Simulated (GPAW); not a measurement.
Set up this calculation in GPAW 26.7.0, as an ASE script.

```yaml
Task: relaxation of cell and atoms
Functional: PBEsol
Potentials_or_basis: PAW data sets generated in the run's folder for this functional
Cutoff: 800 eV
Basis: pw
k_mesh: 5 × 5 × 5
Occupations: fermi-dirac, width 0.05 eV
Spin: no spin polarisation
Maxiter: 150
Optimizer: BFGS
Fmax: 0.02 eV/Å
Max_steps: 60
Convergence: density=1e-05 forces=0.0001
```

Crystal: W3N4.

```
CELL_PARAMETERS angstrom
4.12200 0.00000 0.00000
0.00000 4.12200 0.00000
0.00000 0.00000 4.12200
ATOMIC_POSITIONS crystal
W 0.50000 0.00000 0.50000
W 0.00000 0.50000 0.50000
W 0.50000 0.50000 0.00000
N 0.00000 0.00000 0.50000
N 0.00000 0.50000 0.00000
N 0.50000 0.00000 0.00000
N 0.50000 0.50000 0.50000
```

The input as run:

run.py

```python
from ase import Atoms
from ase.filters import FrechetCellFilter
from ase.io import write
from ase.optimize import BFGS
from gpaw import GPAW, PW, setup_paths

setup_paths.insert(0, '.')

atoms = Atoms(['W', 'W', 'W', 'N', 'N', 'N', 'N'],
              cell=[[4.122, 0.0, 0.0],
                    [0.0, 4.122, 0.0],
                    [0.0, 0.0, 4.122]],
              scaled_positions=[[0.5, 0.0, 0.5],
                                [0.0, 0.5, 0.5],
                                [0.5, 0.5, 0.0],
                                [0.0, 0.0, 0.5],
                                [0.0, 0.5, 0.0],
                                [0.5, 0.0, 0.0],
                                [0.5, 0.5, 0.5]],
              pbc=True)

calc = GPAW(mode=PW(800),
            xc='PBEsol',
            kpts={'size': (5, 5, 5), 'gamma': True},
            occupations={'name': 'fermi-dirac', 'width': 0.05},
            nbands=55,
            convergence={'density': 1e-05, 'forces': 0.0001},
            maxiter=150,
            txt='gpaw.txt')
atoms.calc = calc
opt = BFGS(FrechetCellFilter(atoms), trajectory='relax.traj', logfile='-')
done = opt.run(fmax=0.02, steps=60)
calc.write('gs.gpw')
write('result.traj', atoms)
print('Converged:', done)
print('Cell:', atoms.cell.cellpar().round(4))
print('Volume:', round(atoms.get_volume(), 4))
print(atoms.get_scaled_positions().round(5))
```

Potentials or basis: PAW data sets generated in the run's folder for this functional, pw.

The run is started by

```sh
$ gpaw-setup -f PBEsol N W
$ OMP_NUM_THREADS=1 python run.py
```

Results of the run:

```json
{
 "Relaxed volume": "10.38 Å³/atom",
 "Relaxed cell": "a = 4.173 Å, b = 4.173 Å, c = 4.173 Å, α = 90.00°, β = 90.00°, γ = 90.00°",
 "Space group after relaxing (to 0.05 Å)": "Pm-3m (No. 221)",
 "Energy gained by relaxing": "18.8 meV/atom",
 "Ionic steps": "4",
 "Pressure after relaxing": "0.0 GPa",
 "Band gap on the k mesh": "none (metal or under the smearing width)"
}
```

Caveat: the real-space grid changes only in steps as the cell moves.

Wall time 2.3 min on 1 thread of Arm Neoverse V2, on a shared host, peak memory 0.27 GiB.
